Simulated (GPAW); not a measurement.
A run of GPAW 26.7.0 is set up as follows.

Contents of run.py:

```python
from ase.calculators.mixing import SumCalculator
from ase.filters import FrechetCellFilter
from ase.io import read, write
from ase.optimize import BFGS
from dftd4.ase import DFTD4
from gpaw import GPAW, PW, setup_paths

setup_paths.insert(0, '.')

atoms = read('POSCAR')

calc = GPAW(mode=PW(600),
            xc='PBEsol',
            kpts={'size': (8, 8, 7), 'gamma': True},
            occupations={'name': 'methfessel-paxton', 'order': 0, 'width': 0.05},
            nbands=21,
            convergence={'density': 1e-05, 'forces': 0.0001},
            maxiter=150,
            txt='gpaw.txt')
atoms.calc = SumCalculator([calc, DFTD4(method='pbesol')])
opt = BFGS(FrechetCellFilter(atoms), trajectory='relax.traj', logfile='-')
done = opt.run(fmax=0.02, steps=100)
calc.write('gs.gpw')
write('result.traj', atoms)
print('Converged:', done)
print('Cell:', atoms.cell.cellpar().round(4))
print('Volume:', round(atoms.get_volume(), 4))
print(atoms.get_scaled_positions().round(5))
```

POSCAR

```
ScSi2
1.0
    3.6600000000      0.0000000000      0.0000000000
   -1.8300000000      3.1696529779      0.0000000000
    0.0000000000      0.0000000000      3.8700000000
Sc Si
1 2
Direct
    0.0000000000      0.0000000000      0.0000000000
    0.6666666667      0.3333333333      0.5000000000
    0.3333333333      0.6666666667      0.5000000000
```

Potentials or basis: PAW data sets generated in the run's folder for this functional, pw.

Launch:

```sh
$ gpaw-setup -f PBEsol Sc Si
$ OMP_NUM_THREADS=1 python run.py
```

(1) Estimate the space group after relaxing (to 0.05 Å).

(2) Estimate the relaxed cell.

(3) What does it give for the relaxed volume?

(4) Estimate the band gap on the k mesh.

## Answers

(1) P6/mmm (No. 191).

(2) a = 3.989 Å, b = 3.989 Å, c = 3.502 Å, α = 90.00°, β = 90.00°, γ = 120.00°.

(3) 16.09 Å³/atom.

(4) none (metal or under the smearing width).

Caveat: the real-space grid changes only in steps as the cell moves; pairwise dispersion overbinds metals, which lowers pressure and volume.

Timing: the PBEsol+D4 cell relaxation behind this (3 atoms in its input) needed 8.7 min of wall time on one thread of Arm Neoverse V1. The host was shared with other jobs.
